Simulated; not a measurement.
# Li3Bi: structure types compared

Aim: relax 3 candidate structures of Li3Bi by the same steps and rank them by energy.

Computed with an electronic-structure code (DFT PBE, scalar-relativistic, plane waves, PAW, unless a step's input says otherwise).

### 1 The starting structure

The structure is cubic, space group Fm-3m (No. 225). The conventional cell has a = 6.691 Å, b = 6.691 Å, c = 6.691 Å, α = 90.00°, β = 90.00°, γ = 90.00°. Li (site symmetry -43m) has 4 Bi at 2.90 Å and 4 Li at 2.90 Å as nearest neighbours. Around Li (site symmetry m-3m) lie 8 Li at 2.90 Å. Bi (site symmetry m-3m) has 8 Li at 2.90 Å as nearest neighbours.

As a file:

```cif
data_structure
_symmetry_space_group_name_H-M 'P 1'
_symmetry_Int_Tables_number 1
_cell_length_a 4.7312
_cell_length_b 4.7312
_cell_length_c 4.7312
_cell_angle_alpha 60.000
_cell_angle_beta 60.000
_cell_angle_gamma 60.000
_cell_volume 74.89
loop_
_atom_site_label
_atom_site_type_symbol
_atom_site_fract_x
_atom_site_fract_y
_atom_site_fract_z
_atom_site_occupancy
Li1 Li 0.75000 0.75000 0.75000 1
Li2 Li 0.50000 0.50000 0.50000 1
Li3 Li 0.25000 0.25000 0.25000 1
Bi1 Bi 0.00000 0.00000 0.00000 1
```

This is candidate A: structure listed in a database for this formula (Fm-3m, No. 225).

### 2 A first look at the start (candidate A)

File input.yaml:

```yaml
crystal:
  lattice:
    - [0.0, 3.3454961995, 3.3454961995]
    - [3.3454961995, 0.0, 3.3454961995]
    - [3.3454961995, 3.3454961995, 0.0]
  atoms:
    - { symbol: Li, position: [0.75, 0.75, 0.75] }
    - { symbol: Li, position: [0.5, 0.5, 0.5] }
    - { symbol: Li, position: [0.25, 0.25, 0.25] }
    - { symbol: Bi, position: [0.0, 0.0, 0.0] }
basis:
  ecutwfc: 420
kpoints:
  mp_grid: { grid: [6, 6, 6] }
hamiltonian:
  xc: pbe
scf:
  occupations: { method: gaussian, width: 0.1 }
  lower_state_search: "off"
output:
  forces: true
  stress: true
  eigenvalues: true
```

On the command line:

```
> dft run input.yaml --threads 1 --pin off --max-ram 2560MiB --backend cpu --events-out ev --progress --plain --runs-dir out
```

Standard output, shortened:

```text
[...]
SCF converged after 7 iterations
Free energy (F): -13012.784125 eV
[...]
E sigma→0 (E₀):  -13012.784105 eV
Entropy (-TS):   -0.000040 eV (-0.010 meV/atom)
Fermi energy:    6.295302 eV
[...]
--- Forces (eV/Å), atoms counted from 1 ---
  atom   1  Li     0.00000000    -0.00000000    -0.00000000
  atom   2  Li     0.00000000     0.00000000     0.00000000
  atom   3  Li     0.00000000    -0.00000000    -0.00000000
  atom   4  Bi    -0.00000000     0.00000000     0.00000000
[...]
--- Stress (GPa, compression-positive) ---
        0.411662       0.000000      -0.000000
       -0.000000       0.411662       0.000000
        0.000000       0.000000       0.411662
  P = ⅓ Tr σ = 0.4117 GPa (4.117 kbar)
--- Band table (eV; the first three rows and the last of 16) ---
  k-point 0: bands = ["-41.0361", "-40.2689", "-40.2623", "-15.7869", "-15.7869", "-15.7869", "-15.7649", "-15.7649", "-4.6093", "6.1035", "6.1035", "6.1035", "7.1115", "9.0287", "9.0287", "9.0287"]
[...]
```

It took 0.79 s on 1 thread of Intel Xeon 6975P-C (Granite Rapids), shared host; peak memory 0.37 GiB.

From the probe: pressure 0.4 GPa, largest force 0.00 eV/Å, gap on this mesh 0.38 eV. The gap decides the next run's mesh: 10×10×10 points and a smearing of 0.02 eV.

### 3 Full relaxation (candidate A)

Edit input.yaml of step 2 so:

```diff
@@ -13,3 +13,3 @@
 kpoints:
-  mp_grid: { grid: [6, 6, 6] }
+  mp_grid: { grid: [10, 10, 10] }
 hamiltonian:
@@ -17,4 +17,3 @@
 scf:
-  occupations: { method: gaussian, width: 0.1 }
-  lower_state_search: "off"
+  occupations: { method: gaussian, width: 0.02 }
 output:
@@ -23 +22,10 @@
   eigenvalues: true
+  write_density: true
+  write_potential: true
+  elf: true
+  volumetric_format: npy
+relax:
+  adjacent_minimum: "off"
+  f_tol: 0.01
+  max_steps: 80
+  cell: { stress_tol: 0.05 }
```

On the command line:

```
> dft run input.yaml --threads 1 --pin off --max-ram 2560MiB --backend cpu --events-out ev --progress --plain --runs-dir out
```

Standard output:

```text
Warning: RAYON_NUM_THREADS=1 ignored (pool sized by the plan → 1); use --threads N
Engine: dft, x86_64-unknown-linux-gnu
Pseudopotentials: kind: paw
Pseudopotential: Li, paw, valence charge 3, recommended cutoff 420 eV (normal), Li.paw
Pseudopotential: Bi, paw, valence charge 15, recommended cutoff 420 eV (normal), Bi.paw
Functional definition: PBE
  parameter kappa = 0.804
  parameter beta = 0.06672455060314922
  exchange = pbe_x(kappa = kappa, mu = beta*pi^2/3)
  correlation = pbe_c(beta = beta)
Crystal: 4 atoms, lattice volume = 74.888 Å³
Basis set: ecut = 420 eV, 1459 PW (Γ), exchange–correlation on 64×64×64 points (8 copies of the dense FFT grid, shifted against one another)
Bands: 16, of which v1, the nominal top of the filled ones, is band 12 counted from 1 (11 counted from 0)
Symmetry: 48 space group operations
Space group: Fm-3m (ITA 225), of the structure as read, at distance tolerance 4.2e-5 Å
k-points: 47 of 1000
Non-local potential: Li, projectors of the file, l = 0: 3, l = 1: 2, l = 2: 1
Non-local potential: Bi, projectors of the file, l = 0: 2, l = 1: 2, l = 2: 2, l = 3: 2
PAW form: soft (Blöchl's): semilocal exchange-correlation on the pseudo side does not see the compensation charge
PAW one-centre angular grid: Li, 110 points (default); XC on 64 Gauss nodes
PAW one-centre angular grid: Bi, 590 points (default); XC on 64 Gauss nodes
Initial density: superposition of atomic densities (neutral atoms: chi_scale 0, normalization atom), corrected by the library's trained network
Initial wavefunctions: pseudopotential atomic-orbital guess
Functional: x = pbe(κ = 0.804, μ = 0.2195149727645171), c = pbe(β = 0.06672455060314922)
SCF iter   1: F=—  HF=-13012.798431 eV  |F-HF|=—  |Δ(HF+E_count)|=         —  Δρ=2.06e-3  dr2=7.00e-3  ethr=1.77e-3  ⟨swp⟩=5.9  Hψ=3502  notcnv=0
preconditioner: auto → none  [insulator: Δε(μ)=0.336 eV  Ē_g=7.568 eV  σ=0.020 eV  W_gap=1.00  n_scr=14 (ndim 8)  ℏωp=12.1 eV  f_vac=0.000  D(μ)=0.00/eV (n_scr^D=0)  ε∞_Penn≈3.6]
SCF iter   2: F=—  HF=-13012.794836 eV  |F-HF|=—  |Δ(HF+E_count)|=   3.60e-3  Δρ=7.06e-4  dr2=6.49e-4  ethr=2.91e-5  ⟨swp⟩=2.4  Hψ=1507  notcnv=0
SCF iter   3: F=—  HF=-13012.794746 eV  |F-HF|=—  |Δ(HF+E_count)|=   9.01e-5  Δρ=1.82e-4  dr2=3.87e-5  ethr=2.70e-6  ⟨swp⟩=2.0  Hψ=930  notcnv=0
SCF iter   4: F=—  HF=-13012.794773 eV  |F-HF|=—  |Δ(HF+E_count)|=   2.68e-5  Δρ=1.91e-4  dr2=6.77e-5  ethr=1.61e-7  ⟨swp⟩=2.6  Hψ=1208  notcnv=0
SCF iter   5: F=—  HF=-13012.794745 eV  |F-HF|=—  |Δ(HF+E_count)|=   2.84e-5  Δρ=2.58e-5  dr2=1.43e-6  ethr=1.61e-7  ⟨swp⟩=2.0  Hψ=1175  notcnv=0
SCF iter   6: F=-13012.794744 eV  HF=-13012.794744 eV  |F-HF|=4.35e-9  |Δ(HF+E_count)|=   4.74e-7  Δρ=1.91e-6  dr2=4.64e-9  ethr=4.17e-10  ⟨swp⟩=8.7  Hψ=5715  notcnv=0
SCF 1 converged in 6 iterations: F = -13012.794744 eV  dr2 = 4.64e-9
relax step   1: F+E_penalty+E_count = -13012.79474416 eV  Δ(F+E_penalty+E_count) = +0.000e0 eV  max|allowed force component| = 5.493e-18 eV/Å  Δτ_max = 0.0000 Å  P = +0.424 GPa  Ω = 74.888 Å³  (6 SCF iters, dr2 threshold 1.00e-7 eV, accepted)
Crystal: 4 atoms, lattice volume = 76.196 Å³
Initial density: handed on by an earlier stage of this run
Initial wavefunctions: those handed on with the density
iter 1 solved again at ethr=1.28e-6 eV; its pass at ethr=3.10e-3 eV (dr2=3.08e-4 eV) is discarded
SCF iter   1: F=—  HF=-13012.796201 eV  |F-HF|=—  |Δ(HF+E_count)|=         —  Δρ=4.88e-4  dr2=3.96e-4  ethr=1.28e-6  ⟨swp⟩=2.0  Hψ=5363  notcnv=0
preconditioner: auto → none  [insulator: Δε(μ)=0.391 eV  Ē_g=7.539 eV  σ=0.020 eV  W_gap=1.00  n_scr=14 (ndim 8)  ℏωp=12.0 eV  f_vac=0.000  D(μ)=0.00/eV (n_scr^D=0)  ε∞_Penn≈3.5]
SCF iter   2: F=—  HF=-13012.796039 eV  |F-HF|=—  |Δ(HF+E_count)|=   1.62e-4  Δρ=1.64e-4  dr2=1.53e-5  ethr=1.28e-6  ⟨swp⟩=2.0  Hψ=1186  notcnv=0
SCF iter   3: F=—  HF=-13012.796031 eV  |F-HF|=—  |Δ(HF+E_count)|=   8.13e-6  Δρ=7.86e-5  dr2=2.76e-6  ethr=6.38e-8  ⟨swp⟩=2.0  Hψ=1168  notcnv=0
SCF iter   4: F=-13012.796029 eV  HF=-13012.796029 eV  |F-HF|=6.00e-9  |Δ(HF+E_count)|=   2.03e-6  Δρ=6.74e-6  dr2=2.50e-8  ethr=1.67e-9  ⟨swp⟩=8.3  Hψ=5540  notcnv=0
SCF 2 converged in 4 iterations: F = -13012.796029 eV  dr2 = 2.50e-8
relax step   2: F+E_penalty+E_count = -13012.79602893 eV  Δ(F+E_penalty+E_count) = -1.285e-3 eV  max|allowed force component| = 1.619e-17 eV/Å  Δτ_max = 0.0000 Å  P = -0.076 GPa  Ω = 76.196 Å³  energy of the carried Pulay correction = -1.051e-4 eV  (4 SCF iters, dr2 threshold 4.00e-7 eV, accepted)
Crystal: 4 atoms, lattice volume = 75.993 Å³
iter 1 solved again at ethr=7.12e-9 eV; its pass at ethr=3.10e-3 eV (dr2=1.71e-6 eV) is discarded
SCF iter   1: F=—  HF=-13012.796084 eV  |F-HF|=—  |Δ(HF+E_count)|=         —  Δρ=7.29e-5  dr2=9.58e-6  ethr=7.12e-9  ⟨swp⟩=3.0  Hψ=4786  notcnv=0
eigensolver tolerance schedule calibrated: the retry pair's looser diagonalisation under-reported the residual by θ = 0.82 (0.15/decade); ethr = c·dr2/N_el runs at the constant in force after the calibration composes with the one it found (an armed cap, an earlier calibration), c = 4.7e-2
preconditioner: auto → none  [insulator: Δε(μ)=0.378 eV  Ē_g=7.541 eV  σ=0.020 eV  W_gap=1.00  n_scr=14 (ndim 8)  ℏωp=12.0 eV  f_vac=0.000  D(μ)=0.00/eV (n_scr^D=0)  ε∞_Penn≈3.6]
SCF iter   2: F=—  HF=-13012.796095 eV  |F-HF|=—  |Δ(HF+E_count)|=   1.09e-5  Δρ=2.28e-5  dr2=3.45e-7  ethr=7.12e-9  ⟨swp⟩=2.7  Hψ=1223  notcnv=0
SCF iter   3: F=—  HF=-13012.796095 eV  |F-HF|=—  |Δ(HF+E_count)|=   2.05e-7  Δρ=1.06e-5  dr2=5.21e-8  ethr=2.87e-11  ⟨swp⟩=10.7  Hψ=5576  notcnv=0
SCF iter   4: F=-13012.796095 eV  HF=-13012.796095 eV  |F-HF|=2.18e-11  |Δ(HF+E_count)|=   5.20e-8  Δρ=8.63e-7  dr2=4.72e-10  ethr=2.87e-11  ⟨swp⟩=7.9  Hψ=3917  notcnv=0
SCF 3 converged in 4 iterations: F = -13012.796095 eV  dr2 = 4.72e-10
relax step   3: F+E_penalty+E_count = -13012.79609476 eV  Δ(F+E_penalty+E_count) = -6.582e-5 eV  max|allowed force component| = 3.007e-17 eV/Å  Δτ_max = 0.0000 Å  P = -0.002 GPa  Ω = 75.993 Å³  energy of the carried Pulay correction = -8.892e-5 eV  (4 SCF iters, dr2 threshold 1.46e-8 eV, accepted)
Initial wavefunctions: pseudopotential atomic-orbital guess (no wavefunctions were taken with the density)
iter 1 solved again at ethr=1.35e-6 eV; its pass at ethr=3.10e-3 eV (dr2=3.24e-4 eV) is discarded
SCF iter   1: F=—  HF=-13012.796069 eV  |F-HF|=—  |Δ(HF+E_count)|=         —  Δρ=1.14e-4  dr2=2.41e-7  ethr=1.35e-6  ⟨swp⟩=3.1  Hψ=5445  notcnv=0
eigensolver tolerance schedule: the retry pair's looser diagonalisation over-reported the residual by 1344.65 of it (diagonalisation noise at 1.42 of the residual, at the tolerance the schedule requests for it); recorded, not acted on — ethr = c·dr2/N_el stays at c = 1.0e-1
preconditioner: auto → none  [insulator: Δε(μ)=0.380 eV  Ē_g=7.542 eV  σ=0.020 eV  W_gap=1.00  n_scr=14 (ndim 8)  ℏωp=12.0 eV  f_vac=0.000  D(μ)=0.00/eV (n_scr^D=0)  ε∞_Penn≈3.6]
SCF iter   2: F=—  HF=-13012.796157 eV  |F-HF|=—  |Δ(HF+E_count)|=   8.85e-5  Δρ=5.67e-5  dr2=5.47e-8  ethr=1.00e-9  ⟨swp⟩=3.0  Hψ=1665  notcnv=0
SCF iter   3: F=—  HF=-13012.796182 eV  |F-HF|=—  |Δ(HF+E_count)|=   2.47e-5  Δρ=8.36e-6  dr2=1.68e-9  ethr=2.28e-10  ⟨swp⟩=2.0  Hψ=1316  notcnv=0
SCF iter   4: F=—  HF=-13012.796182 eV  |F-HF|=—  |Δ(HF+E_count)|=   5.41e-7  Δρ=3.52e-7  dr2=5.99e-11  ethr=7.00e-12  ⟨swp⟩=2.0  Hψ=1316  notcnv=0
SCF iter   5: F=-13012.796182 eV  HF=-13012.796182 eV  |F-HF|=9.09e-12  |Δ(HF+E_count)|=  8.55e-11  Δρ=9.76e-8  dr2=7.12e-12  ethr=1.00e-12  ⟨swp⟩=6.2  Hψ=3331  notcnv=0
SCF 4 converged in 5 iterations: F = -13012.796182 eV  dr2 = 7.12e-12
relax step   4: F+E_penalty+E_count = -13012.79618236 eV  Δ(F+E_penalty+E_count) = -8.760e-5 eV  max|allowed force component| = 3.932e-17 eV/Å  Δτ_max = 0.0000 Å  P = -0.003 GPa  Ω = 75.993 Å³  stress off target by 2.64e-3 GPa  SCF on the basis re-selected at this cell (its energy is not comparable with the rows above)  (5 SCF iters)
basis re-selected at this cell: Δ(F+E_penalty+E_count) = -8.760e-5 eV, ΔP = -0.001 GPa vs the last step (what re-selecting the basis moved, of the pressure what is left beyond the Pulay correction that the steps carried, after the strain that the cell walked since its last selection, with what the two solves' SCF thresholds leave and, on support functions, any second-order correction that the steps lacked; it is no measure of the basis error at this ecutwfc). This SCF's stress stands 2.64e-3 GPa from its target on what of the cell is left free (relax.cell.stress_tol is 5.00e-2 GPa) and its largest allowed force component is 3.93e-17 eV/Å (relax.f_tol is 1.00e-2 eV/Å): within both
SCF converged after 5 iterations
Free energy (F): -13012.796182 eV
Harris-Foulkes:  -13012.796182 eV  (|F-HF|=9.09e-12)
Internal energy: -13012.796182 eV  (E = F + TS)
E sigma→0 (E₀):  -13012.796182 eV
Fermi energy:    6.155739 eV
--- Per-component energies (eV) ---
  E_band       = -388.168932
  E_kinetic    = 369.814203
  E_local      = -2057.820241  (includes V_loc(G=0)·N_el)
  E_nonlocal   = 457.818855
  E_hartree    = 676.433509
  E_xc         = -183.002069
  E_vxc        = -185.519140  (∫ρ·V_xc dr)
  E_paw        = -10727.342625  (= ΣΔE_a)
  E_vpaw       = -325.329177  (= ΣTr[D̂ρ^β])
  E_aug_tail   = -0.000324  (compensation charges beyond the density's cutoff)
  E_ewald      = -1548.697491
  E_smearing   = -0.000000  (= −TS)
  E_closure    = 0.000000  (closes the sum)
  Σ components = -13012.796182   (vs F -13012.796182, Δ=0.00e0)
--- Forces (eV/Å), atoms counted from 1 ---
  atom   1  Li     0.00000000     0.00000000    -0.00000000
  atom   2  Li     0.00000000    -0.00000000     0.00000000
  atom   3  Li    -0.00000000     0.00000000     0.00000000
  atom   4  Bi    -0.00000000     0.00000000     0.00000000
  max |Σ_I F_I| component: 3.12e-17 eV/Å
--- Stress (GPa, compression-positive) ---
       -0.002637      -0.000000      -0.000000
       -0.000000      -0.002637       0.000000
       -0.000000       0.000000      -0.002637
  P = ⅓ Tr σ = -0.0026 GPa (-0.026 kbar)
--- Band table (eV; the first three rows and the last of 47) ---
  k-point 0: bands = ["-41.1749", "-40.4121", "-40.4059", "-15.9196", "-15.9196", "-15.9196", "-15.8983", "-15.8983", "-4.7050", "5.9625", "5.9625", "5.9625", "6.9029", "8.8881", "8.8881", "8.8881"]
  k-point 1: bands = ["-41.1748", "-40.4119", "-40.4060", "-15.9192", "-15.9191", "-15.9191", "-15.8983", "-15.8983", "-4.6666", "5.0806", "5.8679", "5.8679", "7.3938", "9.0580", "9.0580", "9.3493"]
  k-point 2: bands = ["-41.1748", "-40.4115", "-40.4065", "-15.9182", "-15.9181", "-15.9181", "-15.8982", "-15.8982", "-4.5613", "3.9265", "5.6666", "5.6666", "7.5874", "9.0338", "9.0338", "10.2575"]
  k-point 46: bands = ["-41.1745", "-40.4094", "-40.4087", "-15.9165", "-15.9138", "-15.9108", "-15.9000", "-15.8963", "-4.0697", "2.9377", "3.2976", "3.5005", "7.8822", "9.6984", "10.1324", "11.4723"]
--- Relaxed structure (3 steps of the walk, 3 accepted, 1 SCFs on fresh bases) ---
  F+E_penalty+E_count = -13012.79618236 eV   max|allowed force component| = 3.932e-17 eV/Å   (the final SCF, on the basis selected at the relaxed cell)
  cell:  # Å, volume = 75.9934 Å³
    - [-9.9359754641464e-34, 3.361878142141041, 3.361878142141041]
    - [3.361878142141041, -7.10167477084823e-34, 3.361878142141041]
    - [3.361878142141041, 3.361878142141041, -4.776911280839614e-35]
  atoms:
    - { symbol: Li, position: [0.75, 0.75, 0.75] }
    - { symbol: Li, position: [0.5, 0.5, 0.5] }
    - { symbol: Li, position: [0.25, 0.25, 0.25] }
    - { symbol: Bi, position: [3.0288705067914207e-34, -2.500040922545588e-34, -1.403778318775879e-34] }
```

It took 7.8 s on 1 thread of Intel Xeon 6975P-C (Granite Rapids), shared host; peak memory 0.43 GiB.

The steps of the relaxation:

| step | energy from step 1 (eV/cell) | largest force component (eV/Å) | pressure (GPa) | volume (Å³) |
| --- | --- | --- | --- | --- |
| 1 | 0.0000 | 0.0000 | 0.42 | 74.89 |
| 2 | -0.0013 | 0.0000 | -0.08 | 76.20 |
| 3 | -0.0014 | 0.0000 | 0.00 | 75.99 |
| 4 | -0.0014 | 0.0000 | 0.00 | 75.99 |

Step 1 is the start. Step 4 repeats the geometry before it on a plane-wave basis chosen anew for that cell, so its energy need not be comparable with the rows above.

Lengths and angles in the start's conventional setting:

|  | before | after | change |
| --- | --- | --- | --- |
| a (Å) | 6.691 | 6.724 | +0.5 % |
| b (Å) | 6.691 | 6.724 | +0.5 % |
| c (Å) | 6.691 | 6.724 | +0.5 % |
| volume (Å³/atom) | 18.72 | 19.00 | +1.5 % |
| shortest distance (Å) | 2.897 | 2.911 | +0.5 % |
| space group (0.01 Å) | Fm-3m | Fm-3m | same |

Forces and stress were held to the start's 48 operations: a distortion of lower symmetry was not tested.

Axes a, b and c in the maps are those of this run's conventional cell (a, b, c = 6.724, 6.724, 6.724 Å).

Density in a lattice plane of the grid's cell (edges 6.72 and 6.72 Å, at 0.000 of the third edge), which holds Li and Bi.

Values in e/Å³, 12 rows by 12 columns:
```
4.23 1.81 0.34 0.11 0.06 0.08 0.71 0.08 0.06 0.11 0.34 1.82
0.50 0.34 0.15 0.08 0.06 0.06 0.06 0.06 0.05 0.08 0.16 0.34
0.13 0.11 0.08 0.06 0.08 0.11 0.13 0.11 0.08 0.06 0.08 0.11
0.06 0.06 0.06 0.08 0.15 0.34 0.50 0.34 0.16 0.08 0.05 0.06
0.71 0.08 0.06 0.11 0.34 1.81 4.23 1.82 0.34 0.11 0.06 0.08
9.45 0.71 0.06 0.13 0.50 4.23 8.20 4.23 0.50 0.13 0.06 0.71
0.71 0.08 0.06 0.11 0.34 1.82 4.23 1.81 0.34 0.11 0.06 0.08
0.06 0.06 0.05 0.08 0.16 0.34 0.50 0.34 0.15 0.08 0.06 0.06
0.13 0.11 0.08 0.06 0.08 0.11 0.13 0.11 0.08 0.06 0.08 0.11
0.50 0.34 0.16 0.08 0.05 0.06 0.06 0.06 0.06 0.08 0.15 0.34
4.23 1.82 0.34 0.11 0.06 0.08 0.71 0.08 0.06 0.11 0.34 1.81
8.20 4.23 0.50 0.13 0.06 0.71 9.45 0.71 0.06 0.13 0.50 4.23
```
Columns run along the first of these edges and rows up along the second, over one cell in 12 and 12 even steps from the bottom left corner. Atoms in the plane (fractional): Li at (0.00, 0.50), Li at (0.50, 1.00), Bi at (0.00, 0.00), Bi at (0.50, 0.50).

ELF in the same plane.

Values, 12 rows by 12 columns:
```
0.22 0.40 0.50 0.55 0.24 0.02 0.37 0.03 0.23 0.55 0.50 0.40
0.45 0.50 0.56 0.39 0.24 0.24 0.20 0.23 0.24 0.39 0.56 0.50
0.59 0.55 0.39 0.26 0.39 0.55 0.59 0.55 0.39 0.26 0.39 0.55
0.20 0.24 0.24 0.39 0.56 0.50 0.45 0.50 0.56 0.39 0.24 0.23
0.37 0.02 0.24 0.55 0.50 0.40 0.22 0.40 0.50 0.55 0.23 0.03
1.00 0.37 0.20 0.59 0.45 0.22 0.38 0.22 0.45 0.59 0.20 0.37
0.37 0.03 0.23 0.55 0.50 0.40 0.22 0.40 0.50 0.55 0.24 0.02
0.20 0.23 0.24 0.39 0.56 0.50 0.45 0.50 0.56 0.39 0.24 0.24
0.59 0.55 0.39 0.26 0.39 0.55 0.59 0.55 0.39 0.26 0.39 0.55
0.45 0.50 0.56 0.39 0.24 0.23 0.20 0.24 0.24 0.39 0.56 0.50
0.22 0.40 0.50 0.55 0.23 0.03 0.37 0.02 0.24 0.55 0.50 0.40
0.38 0.22 0.45 0.59 0.20 0.37 1.00 0.37 0.20 0.59 0.45 0.22
```
Columns run along the first of these edges and rows up along the second, over one cell in 12 and 12 even steps from the bottom left corner. Atoms in the plane (fractional): Li at (0.00, 0.50), Li at (0.50, 1.00), Bi at (0.00, 0.00), Bi at (0.50, 0.50).

Both are smooth fields of the valence electrons: close to the nuclei they are not physical.

The highest ELF values outside the cores: 0.60 on the Li–Bi line, 1.4 Å from Li; 0.60 between the atoms, 1.6 Å from Bi.

### 4 Changing settings: dr2_threshold 1.0e-11

Edit input.yaml of step 3 so:

```diff
@@ -18,10 +18,7 @@
   occupations: { method: gaussian, width: 0.02 }
+  convergence: { dr2_threshold: 1.0e-11 }
 output:
   forces: true
+  eigenvalues: true
   stress: true
-  eigenvalues: true
-  write_density: true
-  write_potential: true
-  elf: true
-  volumetric_format: npy
 relax:
```

On the command line:

```
> dft run input.yaml --threads 1 --pin off --max-ram 2560MiB --backend cpu --events-out ev --progress --plain --runs-dir out
```

Standard output, shortened:

```text
Warning: RAYON_NUM_THREADS=1 ignored (pool sized by the plan → 1); use --threads N
[...]
[... 4 set-up lines as earlier in the session ...]
[...]
Crystal: 4 atoms, lattice volume = 74.888 Å³
[...]
    - [-3.0253771445317564e-34, 3.3618751649598195, 3.3618751649598195]
    - [3.3618751649598195, 4.203681927138861e-34, 3.3618751649598195]
    - [3.3618751649598195, 3.3618751649598195, 2.197379189186223e-34]
  atoms:
    - { symbol: Li, position: [0.75, 0.75, 0.75] }
    - { symbol: Li, position: [0.49999999999999994, 0.49999999999999994, 0.49999999999999994] }
    - { symbol: Li, position: [0.24999999999999997, 0.24999999999999997, 0.24999999999999997] }
    - { symbol: Bi, position: [2.8124289157907344e-34, -3.3266416653196376e-34, -1.3987186452200185e-34] }
```

Run time: 7.9 s. Hardware: 1 thread of Intel Xeon 6975P-C (Granite Rapids), shared host; peak memory 0.42 GiB.

| run | ending | energy change | pressure (GPa) | gap (eV) | force (eV/Å) | cycles | time |
| --- | --- | --- | --- | --- | --- | --- | --- |
| step 3 | converged | 0 | 0.0 | 0.38 | 0.00 | - | 7.8 s |
| variant | converged | 0.0 meV/atom | 0.0 | 0.38 | 0.00 | - | 7.9 s |

The changed convergence setting doesn't alter the result here (within 0.5 meV/atom).

### 5 Candidate B: structure listed in a database for this formula (P6_3/mmc, No. 194)

It takes space group P6_3/mmc (No. 194, hexagonal). Conventional cell: a = 4.806 Å, b = 4.806 Å, c = 8.535 Å, α = 90.00°, β = 90.00°, γ = 120.00°. Around Li (site symmetry 3m) lie 7 Li at 2.77 to 3.15 Å and 4 Bi at 2.88 to 3.10 Å. Li (site symmetry -6m2) is surrounded by 3 Bi at 2.78 Å and 6 Li at 3.10 Å. Bi (site symmetry -6m2) is surrounded by 11 Li at 2.78 to 3.10 Å.

```cif
data_structure
_symmetry_space_group_name_H-M 'P6_3/mmc'
_symmetry_Int_Tables_number 194
_cell_length_a 4.8065
_cell_length_b 4.8065
_cell_length_c 8.5354
_cell_angle_alpha 90.000
_cell_angle_beta 90.000
_cell_angle_gamma 120.000
_cell_volume 170.77
loop_
_atom_site_label
_atom_site_type_symbol
_atom_site_symmetry_multiplicity
_atom_site_Wyckoff_symbol
_atom_site_fract_x
_atom_site_fract_y
_atom_site_fract_z
_atom_site_occupancy
Li1 Li 4 f 0.33333 0.66667 0.91215 1
Li2 Li 2 b 0.00000 0.00000 0.25000 1
Bi1 Bi 2 c 0.66667 0.33333 0.75000 1
```

(Part 1 of 3 ends here.)
